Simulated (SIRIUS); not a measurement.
Runs of SIRIUS 7.12.0 on HfB. It takes space group Fm-3m (No. 225, cubic). The conventional cell has a = 4.620 Å, b = 4.620 Å, c = 4.620 Å, α = 90.00°, β = 90.00°, γ = 90.00°. Hf (site symmetry m-3m) is surrounded by 6 B at 2.31 Å. B (site symmetry m-3m) is surrounded by 6 Hf at 2.31 Å. 

```tsv
task	level	potentials or basis	cell	cutoff (eV)	libxc names	radial cutoff for the potentials' integrals	optimizer	fmax	max steps	gap on the mesh (eV)	pressure (GPa)	relaxed volume (Å³/atom)
relaxation of cell and atoms	revPBE+D3	PseudoDojo 0.4.1 PBE standard (scalar relativistic)	relaxed	1054	["XC_GGA_X_PBE_R", "XC_GGA_C_PBE"]	6.5 bohr	BFGS	0.02 eV/Å	30	none	0.1	(a)
relaxation of cell and atoms	revPBE	PseudoDojo 0.4.1 PBE standard (scalar relativistic)	relaxed	1054	["XC_GGA_X_PBE_R", "XC_GGA_C_PBE"]	6.5 bohr	BFGS	0.02 eV/Å	30	none	0.2	14.32
relaxation of cell and atoms	revPBE+D3(BJ)	PseudoDojo 0.4.1 PBE standard (scalar relativistic)	relaxed	1054	["XC_GGA_X_PBE_R", "XC_GGA_C_PBE"]	6.5 bohr	BFGS	0.02 eV/Å	30	none	0.1	13.69
relaxation of cell and atoms	revPBE+D4	PseudoDojo 0.4.1 PBE standard (scalar relativistic)	relaxed	1054	["XC_GGA_X_PBE_R", "XC_GGA_C_PBE"]	6.5 bohr	BFGS	0.02 eV/Å	30	none	0.1	13.78
```

Alike in all rows: no spin polarisation; k mesh 7 × 7 × 7; smearing fermi-dirac 0.05 eV.

**Question.** Estimate the missing entries.

**Answer.** (a) 13.81.

Caveats: the potentials were made for another functional, which shifts forces and pressure; pairwise dispersion overbinds metals, which lowers pressure and volume (some runs); the volume moved by over 15 % (some runs).

A k mesh can miss the band edges, and the runs leave out spin-orbit coupling on Hf.

A gap of «none» marks a metal or a gap under the smearing width.

Wall times with 2 atoms in the input: revPBE+D3(BJ) cell relaxation, 48 s; revPBE+D3 cell relaxation, 48 s; revPBE cell relaxation, 49 s; revPBE+D4 cell relaxation, 81 s. They ran on one thread of Intel Xeon 6975P-C (Granite Rapids). Each time covers all that its run computed. The hosts were shared, so the times are rough.
